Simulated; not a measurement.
# Cu on a Ta(100) slab cut from the Im-3m phase: a probe moved over the surface at fixed height, part 2 of 2

Aim: map the energy of Cu on a Ta(100) slab cut from the Im-3m phase (16 atoms of substrate and one adsorbate in a 2 × 2 cell) over two coordinates, and find its wells, ridges and stiffness.

DFT PBE+D3(BJ), scalar-relativistic, plane waves, PAW. The steps go on from the part before.

## (7) The run at (2/8, 3/8) of the map's two axes

The input, input.yaml:

```yaml
crystal:
  lattice:
    - [6.5699959905, 0.0, 0.0]
    - [0.0, 6.5699959905, 0.0]
    - [0.0, 0.0, 21.909922904]
  atoms:
    - { symbol: Ta, position: [0.25, 0.25, 0.1825656812] }
    - { symbol: Ta, position: [0.25, 0.75, 0.1825656812] }
    - { symbol: Ta, position: [0.75, 0.25, 0.1825656812] }
    - { symbol: Ta, position: [0.75, 0.75, 0.1825656812] }
    - { symbol: Ta, position: [0.0, 0.0, 0.2575316683] }
    - { symbol: Ta, position: [0.0, 0.5, 0.2575316683] }
    - { symbol: Ta, position: [0.5, 0.0, 0.2575316683] }
    - { symbol: Ta, position: [0.5, 0.5, 0.2575316683] }
    - { symbol: Ta, position: [0.25, 0.25, 0.3326484497] }
    - { symbol: Ta, position: [0.25, 0.75, 0.3326484497] }
    - { symbol: Ta, position: [0.75, 0.25, 0.3326484497] }
    - { symbol: Ta, position: [0.75, 0.75, 0.3326484497] }
    - { symbol: Ta, position: [0.0, 0.0, 0.4020973941] }
    - { symbol: Ta, position: [0.0, 0.5, 0.4020973941] }
    - { symbol: Ta, position: [0.5, 0.0, 0.4020973941] }
    - { symbol: Ta, position: [0.5, 0.5, 0.4020973941] }
    - { symbol: Cu, position: [0.125, 0.1875, 0.5298933709] }
basis:
  ecutwfc: 420
kpoints:
  mp_grid: { grid: [4, 4, 1] }
hamiltonian:
  xc: pbe
  pseudopotentials: { kind: paw, paw: { folder: soft_1 } }
  dispersion: d3bj
scf:
  occupations: { method: gaussian, width: 0.1 }
output:
  forces: true
  eigenvalues: true
efield:
  axis: 3
  dipole_correction: true
  ramp_width: 0.04
```

The run is started by

```bash
dft run input.yaml --threads 4 --pin off --max-ram 12288MiB --backend cpu --events-out ev --progress --plain --runs-dir out
```

What it wrote, cut to the lines that bear on the results:

```text
[...]
SCF converged after 21 iterations
Free energy (F): -165547.392996 eV
[...]
E sigma→0 (E₀):  -165547.354595 eV
Entropy (-TS):   -0.076802 eV (-4.518 meV/atom)
Fermi energy:    3.344117 eV
Dipole field:    D = -0.001758 V/Å  (p = -0.009187 e·Å, saw-weighted, corrected)
Work function:   Φ+ = 4.1103 eV   Φ− = 4.0718 eV
Levels:          The Fermi level and band energies are counted from a zero that moves with the ramp; work functions are not
[...]
--- Forces (eV/Å), atoms counted from 1 ---
  atom   1  Ta    -0.00722398    -0.00248419     0.53952569
  atom   2  Ta     0.02360209    -0.00207000     0.49404452
  atom   3  Ta    -0.00019017     0.01137418     0.50658245
  atom   4  Ta    -0.01851582    -0.00874973     0.45392655
  atom   5  Ta     0.02633677     0.03639373    -0.58693650
  atom   6  Ta     0.02513332    -0.03529592    -0.52876285
  atom   7  Ta    -0.02646703     0.03368840    -0.49258048
  atom   8  Ta    -0.02454078    -0.03200077    -0.47663541
[...]
--- Band table (eV; the first three rows and the last of 10) ---
[...]
```

Wall time 1.9 min (4 threads of Arm Neoverse V1, shared host); peak memory 2.8 GiB.

Read from this run: work function 4.11 eV (top face), 4.07 eV (bottom face); dipole along +c -0.009 e·Å per cell.

## (8) Grid point (1/8, 1/8) of the map's two axes

Changes to input.yaml since step 7:

```diff
@@ -22,3 +22,3 @@
     - { symbol: Ta, position: [0.5, 0.5, 0.4020973941] }
-    - { symbol: Cu, position: [0.125, 0.1875, 0.5298933709] }
+    - { symbol: Cu, position: [0.0625, 0.0625, 0.5298933709] }
 basis:
```

The run is started by

```bash
dft run input.yaml --threads 4 --pin off --max-ram 12288MiB --backend cpu --events-out ev --progress --plain --runs-dir out
```

What it wrote, cut to the lines that bear on the results:

```text
[...]
SCF converged after 18 iterations
Free energy (F): -165547.446112 eV
[...]
E sigma→0 (E₀):  -165547.408326 eV
Entropy (-TS):   -0.075573 eV (-4.445 meV/atom)
Fermi energy:    3.350825 eV
Dipole field:    D = 0.000025 V/Å  (p = 0.000131 e·Å, saw-weighted, corrected)
Work function:   Φ+ = 4.0730 eV   Φ− = 4.0735 eV
Levels:          The Fermi level and band energies are counted from a zero that moves with the ramp; work functions are not
[...]
--- Forces (eV/Å), atoms counted from 1 ---
  atom   1  Ta     0.00157657     0.00157657     0.52061984
  atom   2  Ta     0.01540030    -0.00433803     0.50009580
  atom   3  Ta    -0.00433803     0.01540030     0.50009580
  atom   4  Ta    -0.01445203    -0.01445203     0.47887425
  atom   5  Ta     0.01811363     0.01811363    -0.64510741
  atom   6  Ta     0.01619472    -0.01576796    -0.49131813
  atom   7  Ta    -0.01576796     0.01619472    -0.49131813
  atom   8  Ta    -0.01350443    -0.01350443    -0.47702953
[...]
--- Band table (eV; the first three rows and the last of 7) ---
[...]
```

Run time: 62 s. Hardware: 4 threads of Arm Neoverse V1, shared host; peak memory 2.5 GiB.

This gives work function 4.07 eV.

## (9) The run at (1/8, 3/8) of the map's two axes

Changes to input.yaml since step 8:

```diff
@@ -22,3 +22,3 @@
     - { symbol: Ta, position: [0.5, 0.5, 0.4020973941] }
-    - { symbol: Cu, position: [0.0625, 0.0625, 0.5298933709] }
+    - { symbol: Cu, position: [0.0625, 0.1875, 0.5298933709] }
 basis:
```

The run is started by

```bash
dft run input.yaml --threads 4 --pin off --max-ram 12288MiB --backend cpu --events-out ev --progress --plain --runs-dir out
```

What it wrote, cut to the lines that bear on the results:

```text
Warning: RAYON_NUM_THREADS=4 ignored (pool sized by the plan → 4); use --threads N
[...]
[... 4 set-up lines as earlier in the session ...]
[...]
Crystal: 17 atoms, lattice volume = 945.738 Å³
Basis set: ecut = 420 eV, 18437 PW (Γ), exchange–correlation on 90×90×300 points (8 copies of the dense FFT grid, shifted against one another)
Bands: 137, of which v1, the nominal top of the filled ones, is band 114 counted from 1 (113 counted from 0)
Symmetry: 1 space group operations
Space group: P1 (ITA 1), of the structure as read, at distance tolerance 9.8e-5 Å
k-points: 10 of 16 (time reversal used)
[...]
SCF converged after 19 iterations
Free energy (F): -165547.424359 eV
[...]
E sigma→0 (E₀):  -165547.386461 eV
Entropy (-TS):   -0.075796 eV (-4.459 meV/atom)
Fermi energy:    3.348095 eV
Dipole field:    D = -0.000897 V/Å  (p = -0.004690 e·Å, saw-weighted, corrected)
Work function:   Φ+ = 4.0921 eV   Φ− = 4.0723 eV
Levels:          The Fermi level and band energies are counted from a zero that moves with the ramp; work functions are not
[...]
--- Forces (eV/Å), atoms counted from 1 ---
  atom   1  Ta    -0.00796759     0.00029731     0.53301015
  atom   2  Ta     0.02604553    -0.00320550     0.48443424
  atom   3  Ta     0.00319413     0.00740862     0.51466756
  atom   4  Ta    -0.02250609    -0.00646777     0.46349883
  atom   5  Ta     0.01466814     0.04008476    -0.60060473
  atom   6  Ta     0.01401284    -0.03769200    -0.53809407
  atom   7  Ta    -0.01492190     0.03646028    -0.47712220
  atom   8  Ta    -0.01369836    -0.03365463    -0.46994973
[...]
--- Band table (eV; the first three rows and the last of 10) ---
[...]
```

Wall time 1.8 min (4 threads of Arm Neoverse V1, shared host); peak memory 2.7 GiB.

This gives work function 4.09 eV (top face), 4.07 eV (bottom face).

## (10) Grid point (3/8, 3/8) of the map's two axes

Changes to input.yaml since step 9:

```diff
@@ -22,3 +22,3 @@
     - { symbol: Ta, position: [0.5, 0.5, 0.4020973941] }
-    - { symbol: Cu, position: [0.0625, 0.1875, 0.5298933709] }
+    - { symbol: Cu, position: [0.1875, 0.1875, 0.5298933709] }
 basis:
```

The run is started by

```bash
dft run input.yaml --threads 4 --pin off --max-ram 12288MiB --backend cpu --events-out ev --progress --plain --runs-dir out
```

What it wrote, cut to the lines that bear on the results:

```text
Warning: RAYON_NUM_THREADS=4 ignored (pool sized by the plan → 4); use --threads N
[...]
[... 4 set-up lines as earlier in the session ...]
[...]
Crystal: 17 atoms, lattice volume = 945.738 Å³
Basis set: ecut = 420 eV, 18437 PW (Γ), exchange–correlation on 90×90×300 points (8 copies of the dense FFT grid, shifted against one another)
Bands: 137, of which v1, the nominal top of the filled ones, is band 114 counted from 1 (113 counted from 0)
[... 2 set-up lines as earlier in the session ...]
k-points: 7 of 16 (time reversal used)
[...]
SCF converged after 26 iterations
Free energy (F): -165547.367595 eV
[...]
E sigma→0 (E₀):  -165547.328546 eV
Entropy (-TS):   -0.078097 eV (-4.594 meV/atom)
Fermi energy:    3.340837 eV
Dipole field:    D = -0.002601 V/Å  (p = -0.013593 e·Å, saw-weighted, corrected)
Work function:   Φ+ = 4.1275 eV   Φ− = 4.0705 eV
Levels:          The Fermi level and band energies are counted from a zero that moves with the ramp; work functions are not
[...]
--- Forces (eV/Å), atoms counted from 1 ---
  atom   1  Ta    -0.00441645    -0.00441645     0.54298011
  atom   2  Ta     0.01471351    -0.00133226     0.50168730
  atom   3  Ta    -0.00133226     0.01471351     0.50168730
  atom   4  Ta    -0.01099765    -0.01099765     0.44760022
  atom   5  Ta     0.03278881     0.03278881    -0.56696272
  atom   6  Ta     0.03131981    -0.03274201    -0.51565491
  atom   7  Ta    -0.03274201     0.03131981    -0.51565491
  atom   8  Ta    -0.03082234    -0.03082234    -0.48718018
[...]
--- Band table (eV; the first three rows and the last of 7) ---
[...]
```

It took 92 s on 4 threads of Arm Neoverse V1, shared host; peak memory 2.5 GiB.

From the log: work function 4.13 eV (top face), 4.07 eV (bottom face); dipole along +c -0.014 e·Å per cell.

## (11) All points together

15 points were computed, 49 more follow by symmetry. Energies in meV, from the lowest computed point:

```csv
"position of Cu17 along the second surface vector, from above Ta13 ↓, position of Cu17 along the first surface vector, from above Ta13 →",0/8,1/8,2/8,3/8,4/8,5/8,6/8,7/8
7/8,2,7,19,29,30,29,19,7
6/8,9,19,43,60,64,60,43,19
5/8,14,29,60,86,96,86,60,29
4/8,15,30,64,96,111,96,64,30
3/8,14,29,60,86,96,86,60,29
2/8,9,19,43,60,64,60,43,19
1/8,2,7,19,29,30,29,19,7
0/8,0,2,9,14,15,14,9,2
```

Geometry at the lowest point:

```xyz
17
Lattice="6.570 0.000 0.000 0.000 6.570 0.000 0.000 0.000 21.910" Properties=species:S:1:pos:R:3 pbc="T T T"
Ta    1.643    1.643    4.000
Ta    1.643    4.928    4.000
Ta    4.928    1.643    4.000
Ta    4.928    4.928    4.000
Ta    0.000    0.000    5.643
Ta    0.000    3.285    5.643
Ta    3.285    0.000    5.643
Ta    3.285    3.285    5.643
Ta    1.643    1.643    7.288
Ta    1.643    4.928    7.288
Ta    4.928    1.643    7.288
Ta    4.928    4.928    7.288
Ta    0.000    0.000    8.810
Ta    0.000    3.285    8.810
Ta    3.285    0.000    8.810
Ta    3.285    3.285    8.810
Cu    0.000    0.000   11.610
```

On the same grid, dipole moment (e·Å):

```csv
"position of Cu17 along the second surface vector, from above Ta13 ↓, position of Cu17 along the first surface vector, from above Ta13 →",0/8,1/8,2/8,3/8,4/8,5/8,6/8,7/8
7/8,0.001,0.000,−0.002,−0.005,−0.005,−0.005,−0.002,0.000
6/8,−0.001,−0.002,−0.006,−0.009,−0.011,−0.009,−0.006,−0.002
5/8,−0.003,−0.005,−0.009,−0.014,−0.015,−0.014,−0.009,−0.005
4/8,−0.003,−0.005,−0.011,−0.015,−0.017,−0.015,−0.011,−0.005
3/8,−0.003,−0.005,−0.009,−0.014,−0.015,−0.014,−0.009,−0.005
2/8,−0.001,−0.002,−0.006,−0.009,−0.011,−0.009,−0.006,−0.002
1/8,0.001,0.000,−0.002,−0.005,−0.005,−0.005,−0.002,0.000
0/8,0.002,0.001,−0.001,−0.003,−0.003,−0.003,−0.001,0.001
```

Energy (meV) at eleven even steps along the easiest path on the interpolated surface, from (0/8, 0/8) of the map's two axes: 0, 1, 6, 11, 15, 15, 15, 12, 6, 2, 0.

## (12) Results

The summary covers parts 1 to 2.

```
              quantity                                                                                                               value
          lowest point                                               the top site over a surface Ta atom, (0/8, 0/8) of the map's two axes
highest computed point                                                          (4/8, 4/8) of the map's two axes, 111 meV above the lowest
   dipole moment (e·Å)  −0.017 at (4/8, 4/8) of the map's two axes to 0.002 at (0/8, 0/8) of the map's two axes; 0.002 at the lowest point
   time for all points                                                                                    24 min on 4 threads, shared host
```

In words: The lowest computed point is at the top site over a surface Ta atom, (0/8, 0/8) of the map's two axes. The highest computed point, a fourfold hollow over a second-layer Ta atom, (4/8, 4/8) of the map's two axes, lies 111 meV above the lowest. On the interpolated surface the easiest way out of the lowest well to its copy in the next cell or period passes a barrier of about 15 meV. The runs have no spin polarisation, so an open-shell adsorbate far from the surface lies too high. The host is rigid and the atom is kept to this plane, so wells and barriers of the map are not those of diffusion. The runs treat Ta without spin-orbit coupling.
